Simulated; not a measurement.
# Cu on a Mo site in Si2Mo

A defect calculation: Cu on a Mo site in Si2Mo, supercell of 12 sites.

Method: DFT PBE, scalar-relativistic, plane waves, PAW.

1 further run of the same task is left out (set aside as unsound or not needed).

**1. The system as given**

It takes space group I4/mmm (No. 139, tetragonal). Conventional cell: a = 3.217 Å, b = 3.217 Å, c = 7.873 Å, α = 90.00°, β = 90.00°, γ = 90.00°. Si (site symmetry 4mm) has 5 Si at 2.60 to 2.64 Å and 5 Mo at 2.62 to 2.64 Å as nearest neighbours. Mo (site symmetry 4/mmm) is surrounded by 10 Si at 2.62 to 2.64 Å.

As a file:

```
Si Mo
1.0
    -1.60842    1.60842    3.93651
     1.60842   -1.60842    3.93651
     1.60842    1.60842   -3.93651
Si Mo
2 1
Cartesian
  0.0000 0.0000 2.6382
  0.0000 0.0000 5.2348
  0.0000 0.0000 0.0000
```

This cell was relaxed beforehand with the same method: volume 13.58 Å³/atom, gap on the mesh none (metal).

**2. Reference: the perfect crystal in the supercell**

input.yaml reads:

```yaml
crystal:
  lattice:
    - [3.2168473747, -3.2168473747, 0.0]
    - [-3.2168473747, -3.2168473747, 0.0]
    - [0.0, 0.0, -7.873019934]
  atoms:
    - { symbol: Si, position: [0.0, 0.5, 0.1649008633] }
    - { symbol: Si, position: [0.5, 0.5, 0.6649008633] }
    - { symbol: Si, position: [0.5, 1.0, 0.1649008633] }
    - { symbol: Si, position: [0.0, 1.0, 0.6649008633] }
    - { symbol: Si, position: [0.0, 0.5, 0.8350991367] }
    - { symbol: Si, position: [0.5, 0.5, 0.3350991367] }
    - { symbol: Si, position: [0.5, 1.0, 0.8350991367] }
    - { symbol: Si, position: [0.0, 1.0, 0.3350991367] }
    - { symbol: Mo, position: [0.0, 0.0, 0.0] }
    - { symbol: Mo, position: [0.5, 0.0, 0.5] }
    - { symbol: Mo, position: [0.5, 0.5, 0.0] }
    - { symbol: Mo, position: [1.0, 0.5, 0.5] }
basis:
  ecutwfc: 420
  xc_grid: 2
kpoints:
  mp_grid: { grid: [6, 6, 4], shift: [0.5, 0.5, 0.5] }
hamiltonian:
  xc: pbe
scf:
  occupations: { method: gaussian, width: 0.1 }
output:
  forces: true
  stress: true
  eigenvalues: true
```

Run with:

```
> dft run input.yaml --threads 4 --pin off --max-ram 10240MiB --backend cpu --events-out ev --progress --plain --runs-dir out
```

Output, shortened:

```text
Warning: RAYON_NUM_THREADS=4 ignored (pool sized by the plan → 4); use --threads N
[...]
Pseudopotentials: kind: paw
Pseudopotential: Si, paw, valence charge 4, recommended cutoff 420 eV (normal), Si.paw
Pseudopotential: Mo, paw, valence charge 14, recommended cutoff 420 eV (normal), Mo.paw
Functional definition: PBE
[...]
Crystal: 12 atoms, lattice volume = 162.942 Å³
Basis set: ecut = 420 eV, 3179 PW (Γ), exchange–correlation on 64×64×108 points (8 copies of the dense FFT grid, shifted against one another)
Bands: 56, of which v1, the nominal top of the filled ones, is band 44 counted from 1 (43 counted from 0)
Symmetry: 64 space group operations
Space group: I4/mmm (ITA 139), of the structure as read, at distance tolerance 5.5e-5 Å
k-points: 12 of 144
[...]
SCF iter   1: F=—  HF=-24916.481691 eV  |F-HF|=—  |Δ(HF+E_count)|=         —  Δρ=4.59e-3  dr2=2.97e-2  ethr=1.77e-3  ⟨swp⟩=8.2  Hψ=2940  notcnv=0
[...]
SCF iter   7: F=-24916.477345 eV  HF=-24916.477345 eV  |F-HF|=8.63e-9  |Δ(HF+E_count)|=   5.53e-8  Δρ=1.94e-6  dr2=1.10e-8  ethr=1.14e-10  ⟨swp⟩=9.5  Hψ=2690  notcnv=0
[...]
SCF converged after 7 iterations
Free energy (F): -24916.477345 eV
[...]
E sigma→0 (E₀):  -24916.469386 eV
Entropy (-TS):   -0.015918 eV (-1.327 meV/atom)
Fermi energy:    15.761079 eV
[...]
--- Forces (eV/Å), atoms counted from 1 ---
  atom   1  Si     0.00000000     0.00000000     0.00541850
  atom   2  Si    -0.00000000    -0.00000000     0.00541850
  atom   3  Si    -0.00000000    -0.00000000     0.00541850
  atom   4  Si    -0.00000000     0.00000000     0.00541850
  atom   5  Si     0.00000000     0.00000000    -0.00541850
  atom   6  Si    -0.00000000     0.00000000    -0.00541850
  atom   7  Si    -0.00000000     0.00000000    -0.00541850
  atom   8  Si     0.00000000     0.00000000    -0.00541850
[...]
--- Stress (GPa, compression-positive) ---
        0.076874       0.000000       0.000000
       -0.000000       0.076874       0.000000
       -0.000000      -0.000000       0.055381
  P = ⅓ Tr σ = 0.0697 GPa (0.697 kbar)
--- Band table (eV; the first three rows and the last of 12) ---
[...]
```

Run time: 4.6 s. Hardware: 4 threads of Intel Xeon at 2.50GHz (Skylake/Cascade Lake), shared host; peak memory 0.59 GiB.

The supercell's rows, in vectors of the relaxed cell: -1 1 0; -1 -1 -2; -1 -1 0.

**3. Setting up the defect**

The atom at (0.000, 0.000, 0.000) of the supercell is replaced. The other atoms start on their ideal sites. 

**4. Relaxing the defect**

input.yaml, as its differences from that of step 2:

```diff
@@ -14,3 +14,3 @@
     - { symbol: Si, position: [0.0, 1.0, 0.3350991367] }
-    - { symbol: Mo, position: [0.0, 0.0, 0.0] }
+    - { symbol: Cu, position: [0.0, 0.0, 0.0] }
     - { symbol: Mo, position: [0.5, 0.0, 0.5] }
@@ -29,3 +29,11 @@
   forces: true
-  stress: true
+  stress: false
   eigenvalues: true
+  write_density: true
+  write_potential: true
+  elf: true
+  volumetric_format: npy
+relax:
+  adjacent_minimum: "off"
+  f_tol: 0.025
+  max_steps: 45
```

Run with:

```
> dft run input.yaml --threads 4 --pin off --max-ram 10240MiB --backend cpu --events-out ev --progress --plain --runs-dir out
```

Output:

```text
Warning: RAYON_NUM_THREADS=4 ignored (pool sized by the plan → 4); use --threads N
Engine: dft, x86_64-unknown-linux-gnu
Pseudopotentials: kind: paw
Pseudopotential: Si, paw, valence charge 4, recommended cutoff 420 eV (normal), Si.paw
Pseudopotential: Cu, paw, valence charge 19, recommended cutoff 420 eV (normal), Cu.paw
Pseudopotential: Mo, paw, valence charge 14, recommended cutoff 420 eV (normal), Mo.paw
Functional definition: PBE
  parameter kappa = 0.804
  parameter beta = 0.06672455060314922
  exchange = pbe_x(kappa = kappa, mu = beta*pi^2/3)
  correlation = pbe_c(beta = beta)
Crystal: 12 atoms, lattice volume = 162.942 Å³
Basis set: ecut = 420 eV, 3179 PW (Γ), exchange–correlation on 64×64×108 points (8 copies of the dense FFT grid, shifted against one another)
Bands: 59, of which v1, the nominal top of the filled ones, is band 47 counted from 1 (46 counted from 0)
Symmetry: 16 space group operations
Space group: P4/mmm (ITA 123), of the structure as read, at distance tolerance 5.5e-5 Å
k-points: 12 of 144
Non-local potential: Si, projectors of the file, l = 0: 2, l = 1: 2, l = 2: 2
Non-local potential: Cu, projectors of the file, l = 0: 3, l = 1: 2, l = 2: 3, l = 3: 1
Non-local potential: Mo, projectors of the file, l = 0: 3, l = 1: 2, l = 2: 2, l = 3: 1
PAW form: soft (Blöchl's): semilocal exchange-correlation on the pseudo side does not see the compensation charge
PAW one-centre angular grid: Si, 110 points (default); XC on 64 Gauss nodes
PAW one-centre angular grid: Cu, 590 points (default); XC on 64 Gauss nodes
PAW one-centre angular grid: Mo, 590 points (default); XC on 64 Gauss nodes
Initial density: superposition of atomic densities (neutral atoms: chi_scale 0, normalization atom), corrected by the library's trained network
Initial wavefunctions: pseudopotential atomic-orbital guess
Functional: x = pbe(κ = 0.804, μ = 0.2195149727645171), c = pbe(β = 0.06672455060314922)
SCF iter   1: F=—  HF=-26582.343086 eV  |F-HF|=—  |Δ(HF+E_count)|=         —  Δρ=9.62e-3  dr2=1.78e-1  ethr=1.77e-3  ⟨swp⟩=8.1  Hψ=3009  notcnv=0  defer=1
preconditioner: auto → Resta (q_TF=auto, 2.485 Å⁻¹)  ε∞=11.1  [insulator: Δε(μ)=0.107 eV  Ē_g=7.134 eV  σ=0.100 eV  W_gap=0.55  n_scr=38 (ndim 8)  ℏωp=22.7 eV  f_vac=0.000  D(μ)=2.85/eV (n_scr^D=16)  ε∞_Penn≈11.1]
SCF iter   2: F=—  HF=-26582.327443 eV  |F-HF|=—  |Δ(HF+E_count)|=   1.56e-2  Δρ=3.33e-3  dr2=2.71e-2  ethr=1.91e-4  ⟨swp⟩=2.0  Hψ=1025  notcnv=0  defer=1
SCF iter   3: F=—  HF=-26582.324058 eV  |F-HF|=—  |Δ(HF+E_count)|=   3.38e-3  Δρ=1.91e-3  dr2=6.27e-3  ethr=2.91e-5  ⟨swp⟩=2.0  Hψ=869  notcnv=0  defer=1
SCF iter   4: F=—  HF=-26582.323270 eV  |F-HF|=—  |Δ(HF+E_count)|=   7.89e-4  Δρ=3.56e-4  dr2=1.46e-4  ethr=6.74e-6  ⟨swp⟩=2.1  Hψ=882  notcnv=0  defer=1
SCF iter   5: F=—  HF=-26582.323288 eV  |F-HF|=—  |Δ(HF+E_count)|=   1.85e-5  Δρ=1.13e-4  dr2=1.67e-5  ethr=1.57e-7  ⟨swp⟩=2.0  Hψ=1115  notcnv=0  defer=1
SCF iter   6: F=-26582.323283 eV  HF=-26582.323284 eV  |F-HF|=4.26e-7  |Δ(HF+E_count)|=   4.21e-6  Δρ=1.73e-5  dr2=3.71e-7  ethr=1.68e-8  ⟨swp⟩=14.8  Hψ=6197  notcnv=0
SCF 1 converged in 6 iterations: F = -26582.323283 eV  dr2 = 3.71e-7
relax step   1: F+E_penalty+E_count = -26582.32328345 eV  Δ(F+E_penalty+E_count) = +0.000e0 eV  max|allowed force component| = 3.044e-1 eV/Å  Δτ_max = 0.0000 Å  (6 SCF iters, dr2 threshold 1.56e-5 eV, accepted)
Initial density: handed on by an earlier stage of this run
Initial wavefunctions: those handed on with the density
iter 1 solved again at ethr=2.83e-6 eV; its pass at ethr=3.10e-3 eV (dr2=2.63e-3 eV) is discarded
SCF iter   1: F=—  HF=-26582.331791 eV  |F-HF|=—  |Δ(HF+E_count)|=         —  Δρ=8.59e-4  dr2=2.66e-3  ethr=2.83e-6  ⟨swp⟩=2.0  Hψ=1962  notcnv=0  defer=49
preconditioner: auto → Resta (q_TF=auto, 2.485 Å⁻¹)  ε∞=11.2  [insulator: Δε(μ)=0.108 eV  Ē_g=7.102 eV  σ=0.100 eV  W_gap=0.55  n_scr=38 (ndim 8)  ℏωp=22.7 eV  f_vac=0.000  D(μ)=3.04/eV (n_scr^D=16)  ε∞_Penn≈11.2]
SCF iter   2: F=—  HF=-26582.331461 eV  |F-HF|=—  |Δ(HF+E_count)|=   3.31e-4  Δρ=4.48e-4  dr2=7.61e-4  ethr=2.83e-6  ⟨swp⟩=1.1  Hψ=660  notcnv=0  defer=49
SCF iter   3: F=—  HF=-26582.331326 eV  |F-HF|=—  |Δ(HF+E_count)|=   1.34e-4  Δρ=2.46e-4  dr2=6.42e-5  ethr=8.18e-7  ⟨swp⟩=2.0  Hψ=950  notcnv=0  defer=49
iter 4 did not close the SCF: its close was put off for the readings that it lacked (scf_convergence_deferred on its scf_iter line)
SCF iter   4: F=-26582.331311 eV  HF=-26582.331312 eV  |F-HF|=6.95e-7  |Δ(HF+E_count)|=   1.43e-5  Δρ=4.09e-5  dr2=1.72e-6  ethr=6.90e-8  ⟨swp⟩=2.0  Hψ=1215  notcnv=0  defer=49
iter 5 did not close the SCF: its close was put off for the readings that it lacked (scf_convergence_deferred on its scf_iter line)
SCF iter   5: F=-26582.331312 eV  HF=-26582.331312 eV  |F-HF|=3.26e-8  |Δ(HF+E_count)|=   1.65e-7  Δρ=8.23e-6  dr2=7.29e-8  ethr=1.85e-9  ⟨swp⟩=2.6  Hψ=1114  notcnv=0  defer=49
SCF iter   6: F=-26582.331312 eV  HF=-26582.331312 eV  |F-HF|=1.46e-11  |Δ(HF+E_count)|=   7.67e-9  Δρ=9.68e-7  dr2=9.34e-10  ethr=7.84e-11  ⟨swp⟩=11.8  Hψ=4418  notcnv=0
SCF 2 converged in 6 iterations: F = -26582.331312 eV  dr2 = 9.34e-10
relax step   2: F+E_penalty+E_count = -26582.33131192 eV  Δ(F+E_penalty+E_count) = -8.028e-3 eV  max|allowed force component| = 6.902e-2 eV/Å  Δτ_max = 0.0171 Å  (6 SCF iters, dr2 threshold 5.79e-6 eV, accepted)
SCF iter   1: F=—  HF=-26582.331933 eV  |F-HF|=—  |Δ(HF+E_count)|=         —  Δρ=2.74e-4  dr2=3.44e-4  ethr=3.18e-6  ⟨swp⟩=2.1  Hψ=1277  notcnv=0  defer=3
preconditioner: auto → Resta (q_TF=auto, 2.485 Å⁻¹)  ε∞=11.2  [insulator: Δε(μ)=0.110 eV  Ē_g=7.102 eV  σ=0.100 eV  W_gap=0.56  n_scr=38 (ndim 8)  ℏωp=22.7 eV  f_vac=0.000  D(μ)=3.02/eV (n_scr^D=16)  ε∞_Penn≈11.2]
SCF iter   2: F=—  HF=-26582.331882 eV  |F-HF|=—  |Δ(HF+E_count)|=   5.11e-5  Δρ=1.50e-4  dr2=9.38e-5  ethr=3.70e-7  ⟨swp⟩=1.0  Hψ=816  notcnv=0  defer=3
SCF iter   3: F=—  HF=-26582.331872 eV  |F-HF|=—  |Δ(HF+E_count)|=   9.82e-6  Δρ=3.61e-5  dr2=1.37e-6  ethr=1.01e-7  ⟨swp⟩=2.0  Hψ=968  notcnv=0  defer=3
SCF iter   4: F=—  HF=-26582.331872 eV  |F-HF|=—  |Δ(HF+E_count)|=   2.17e-7  Δρ=2.00e-5  dr2=4.10e-7  ethr=1.47e-9  ⟨swp⟩=2.0  Hψ=1219  notcnv=0  defer=3
iter 5 did not close the SCF: its close was put off for the readings that it lacked (scf_convergence_deferred on its scf_iter line)
SCF iter   5: F=-26582.331872 eV  HF=-26582.331872 eV  |F-HF|=6.08e-8  |Δ(HF+E_count)|=   6.36e-8  Δρ=7.23e-6  dr2=5.68e-8  ethr=4.41e-10  ⟨swp⟩=2.0  Hψ=735  notcnv=0  defer=3
SCF iter   6: F=-26582.331872 eV  HF=-26582.331872 eV  |F-HF|=2.96e-9  |Δ(HF+E_count)|=   1.03e-8  Δρ=1.53e-6  dr2=2.38e-9  ethr=6.11e-11  ⟨swp⟩=11.0  Hψ=4263  notcnv=0
SCF 3 converged in 6 iterations: F = -26582.331872 eV  dr2 = 2.38e-9
relax step   3: F+E_penalty+E_count = -26582.33187214 eV  Δ(F+E_penalty+E_count) = -5.602e-4 eV  max|allowed force component| = 1.738e-3 eV/Å  Δτ_max = 0.0054 Å  (6 SCF iters, accepted)
SCF converged after 6 iterations
Free energy (F): -26582.331872 eV
Harris-Foulkes:  -26582.331872 eV  (|F-HF|=2.96e-9)
Internal energy: -26582.316796 eV  (E = F + TS)
E sigma→0 (E₀):  -26582.324334 eV
Entropy (-TS):   -0.015076 eV (-1.256 meV/atom)
Fermi energy:    15.205766 eV
--- Per-component energies (eV) ---
  E_band       = -538.122740
  E_kinetic    = 1972.525847
  E_local      = -9160.332031  (includes V_loc(G=0)·N_el)
  E_nonlocal   = 1019.956389
  E_hartree    = 3864.628334
  E_xc         = -1095.497853
  E_vxc        = -1195.755727  (∫ρ·V_xc dr)
  E_paw        = -15368.356611  (= ΣΔE_a)
  E_vpaw       = -903.778748  (= ΣTr[D̂ρ^β])
  E_aug_tail   = 0.000479  (compensation charges beyond the density's cutoff)
  E_ewald      = -7815.241349
  E_smearing   = -0.015076  (= −TS)
  E_closure    = 0.000000  (closes the sum)
  Σ components = -26582.331872   (vs F -26582.331872, Δ=0.00e0)
--- Forces (eV/Å), atoms counted from 1 ---
  atom   1  Si     0.00000000     0.00000000    -0.00150625
  atom   2  Si    -0.00000000     0.00000000     0.00054099
  atom   3  Si    -0.00000000     0.00000000    -0.00150625
  atom   4  Si     0.00000000     0.00000000     0.00173808
  atom   5  Si     0.00000000     0.00000000     0.00150625
  atom   6  Si    -0.00000000     0.00000000    -0.00054099
  atom   7  Si    -0.00000000     0.00000000     0.00150625
  atom   8  Si     0.00000000     0.00000000    -0.00173808
  atom   9  Cu     0.00000000     0.00000000     0.00000000
  atom  10  Mo     0.00000000     0.00000000     0.00000000
  atom  11  Mo     0.00000000     0.00000000     0.00000000
  atom  12  Mo     0.00000000    -0.00000000     0.00000000
  max |Σ_I F_I| component: 5.20e-18 eV/Å
--- Band table (eV; the first three rows and the last of 12) ---
  k-point 0: bands = ["-98.5003", "-55.8886", "-55.8685", "-55.8685", "-45.8011", "-45.7701", "-45.5122", "-20.0639", "-20.0465", "-19.9798", "-19.9276", "-19.8719", "-19.8540", "-19.6987", "-19.6940", "-19.6939", "1.7248", "3.3143", "5.1767", "5.8903", "6.2158", "8.0023", "8.1326", "8.6684", "9.0114", "9.1059", "10.0849", "10.1824", "10.7235", "10.9182", "10.9774", "11.0220", "11.1689", "11.4661", "11.6614", "11.9344", "11.9770", "12.3615", "12.4274", "12.6889", "13.1573", "13.3674", "13.5055", "13.8217", "14.3798", "14.4161", "15.1419", "15.3812", "16.1003", "16.6593", "16.9736", "17.1629", "17.3237", "17.5674", "17.7314", "18.0890", "18.2288", "18.4885", "18.6652"]
  k-point 1: bands = ["-98.5003", "-55.8886", "-55.8685", "-55.8685", "-45.8011", "-45.7701", "-45.5122", "-20.0639", "-20.0465", "-19.9797", "-19.9276", "-19.8719", "-19.8540", "-19.6989", "-19.6940", "-19.6939", "2.0323", "2.6189", "5.9550", "6.2372", "6.3076", "7.4696", "7.8895", "8.0054", "8.8622", "9.0139", "9.8474", "9.9611", "10.9328", "11.1448", "11.2896", "11.4168", "11.5545", "11.6688", "12.0023", "12.1322", "12.2878", "12.3449", "12.5723", "12.7694", "12.9390", "13.0536", "13.1277", "13.8925", "14.4732", "14.7253", "15.1212", "15.6579", "15.6790", "16.0008", "16.4845", "16.7636", "16.9979", "17.1643", "17.5306", "17.7868", "17.9119", "18.0804", "18.5926"]
  k-point 2: bands = ["-98.5003", "-55.8886", "-55.8685", "-55.8685", "-45.7969", "-45.7742", "-45.5122", "-20.0562", "-20.0082", "-19.9724", "-19.9342", "-19.9142", "-19.8653", "-19.6983", "-19.6975", "-19.6938", "2.1328", "3.6438", "5.1963", "5.5566", "6.1882", "6.6944", "8.2406", "8.9241", "8.9965", "9.2064", "10.3141", "10.4282", "10.5298", "10.6706", "11.0869", "11.2359", "11.2612", "11.4855", "11.5988", "11.9601", "12.0365", "12.2779", "12.3479", "12.8839", "12.9937", "13.1226", "13.4259", "13.5232", "13.8425", "14.2967", "15.2871", "15.5418", "15.9428", "16.4414", "16.6605", "16.8845", "17.1031", "17.3779", "17.5177", "18.0295", "18.4489", "18.8377", "18.9488"]
  k-point 11: bands = ["-98.5003", "-55.8886", "-55.8685", "-55.8685", "-45.7865", "-45.7842", "-45.5120", "-20.1065", "-20.0695", "-19.9540", "-19.9502", "-19.8593", "-19.8246", "-19.7004", "-19.7004", "-19.6972", "4.3005", "4.7700", "5.2513", "5.3594", "5.7031", "5.8592", "6.2247", "6.6700", "8.8435", "9.6282", "9.7500", "10.0032", "10.4134", "10.5722", "10.6545", "11.0465", "11.1049", "11.1641", "11.5009", "11.7147", "11.9783", "12.5575", "12.6326", "12.6754", "12.9849", "13.0326", "13.7208", "14.0836", "14.2939", "15.0645", "16.5700", "16.7918", "17.1098", "17.1562", "17.4290", "17.5069", "17.5672", "17.9354", "18.3621", "18.4241", "18.6637", "18.8276", "19.1352"]
--- Relaxed structure (3 steps of the walk, 3 accepted, 0 SCFs on fresh bases) ---
  F+E_penalty+E_count = -26582.33187214 eV   max|allowed force component| = 1.738e-3 eV/Å
  atoms:
    - { symbol: Si, position: [0.0, 0.5, 0.16440103537001727] }
    - { symbol: Si, position: [0.5, 0.5, 0.6675324493813344] }
    - { symbol: Si, position: [0.5, 1.0, 0.16440103537001727] }
    - { symbol: Si, position: [0.0, 1.0, 0.6633549986295466] }
    - { symbol: Si, position: [0.0, 0.5, 0.8355989646299827] }
    - { symbol: Si, position: [0.5, 0.5, 0.3324675506186658] }
    - { symbol: Si, position: [0.5, 1.0, 0.8355989646299827] }
    - { symbol: Si, position: [0.0, 1.0, 0.3366450013704535] }
    - { symbol: Cu, position: [1.265321176708579e-35, -1.1055116480368757e-35, -4.590369733488278e-20] }
    - { symbol: Mo, position: [0.5, 0.0, 0.5] }
    - { symbol: Mo, position: [0.5, 0.5, -4.590369733488278e-20] }
    - { symbol: Mo, position: [1.0, 0.5, 0.5] }
```

It took 14 s on 4 threads of Intel Xeon at 2.50GHz (Skylake/Cascade Lake), shared host; peak memory 0.65 GiB.

Relaxation path:

| step | energy from step 1 (eV/cell) | largest force component (eV/Å) |
| --- | --- | --- |
| 1 | 0.0000 | 0.3044 |
| 2 | -0.0080 | 0.0690 |
| 3 | -0.0086 | 0.0017 |

Step 1 is the start.

The largest move, 0.02 Å, is shared by several atoms, Si2 among them.

The maps below use the cell's axes, with the origin moved to put the defect at the centre.

Density in a lattice plane of the grid's cell (edges 4.55 and 7.87 Å, at 0.478 of the third edge), which holds Si and Cu and Mo.

Values in e/Å³, 12 rows by 6 columns:
```
 3.10  1.00  0.40  0.34  0.41  0.58
 0.39  0.32  0.41  0.08  0.38  0.32
 0.43  0.39  0.34  0.39  0.37  0.35
 0.07  0.33  0.25  0.30  0.25  0.34
 0.35  0.34  0.34  2.93  0.57  0.31
 0.33  0.25  0.84 58.81  3.17  0.25
 0.35  0.34  0.34  2.93  0.57  0.31
 0.07  0.33  0.25  0.30  0.25  0.34
 0.43  0.39  0.34  0.39  0.37  0.35
 0.39  0.32  0.41  0.08  0.38  0.32
 3.10  1.00  0.40  0.34  0.41  0.58
 6.39  3.19  0.32  0.34  0.32  1.39
```
Columns run along the first of these edges and rows up along the second, over one cell in 6 and 12 even steps from the bottom left corner. Atoms in the plane (fractional): Si at (0.02, 0.66), Si at (0.52, 0.16), Si at (0.02, 0.34), Si at (0.52, 0.84), Cu at (0.52, 0.50), Mo at (0.02, 0.00).

ELF in the same plane.

Values, 12 rows by 6 columns:
```
0.64 0.39 0.62 0.36 0.64 0.29
0.38 0.46 0.71 0.43 0.55 0.54
0.66 0.72 0.68 0.65 0.70 0.69
0.49 0.44 0.46 0.44 0.44 0.58
0.43 0.57 0.21 0.23 0.17 0.54
0.55 0.40 0.17 0.89 0.23 0.32
0.43 0.57 0.21 0.23 0.17 0.54
0.49 0.44 0.46 0.44 0.44 0.58
0.66 0.72 0.68 0.65 0.70 0.69
0.38 0.46 0.71 0.43 0.55 0.54
0.64 0.39 0.62 0.36 0.64 0.29
0.29 0.70 0.35 0.51 0.45 0.47
```
Columns run along the first of these edges and rows up along the second, over one cell in 6 and 12 even steps from the bottom left corner. Atoms in the plane (fractional): Si at (0.02, 0.66), Si at (0.52, 0.16), Si at (0.02, 0.34), Si at (0.52, 0.84), Cu at (0.52, 0.50), Mo at (0.02, 0.00).

Both are smooth fields of the valence electrons: close to the nuclei they are not physical.

Maxima of ELF outside the ion cores: 0.80 on the Si–Mo line, 0.9 Å from Si; 0.77 on the Si–Cu line, 0.9 Å from Si; 0.74 on the Si–Si line, 1.0 Å from Si.

[end of part 1 of 2]
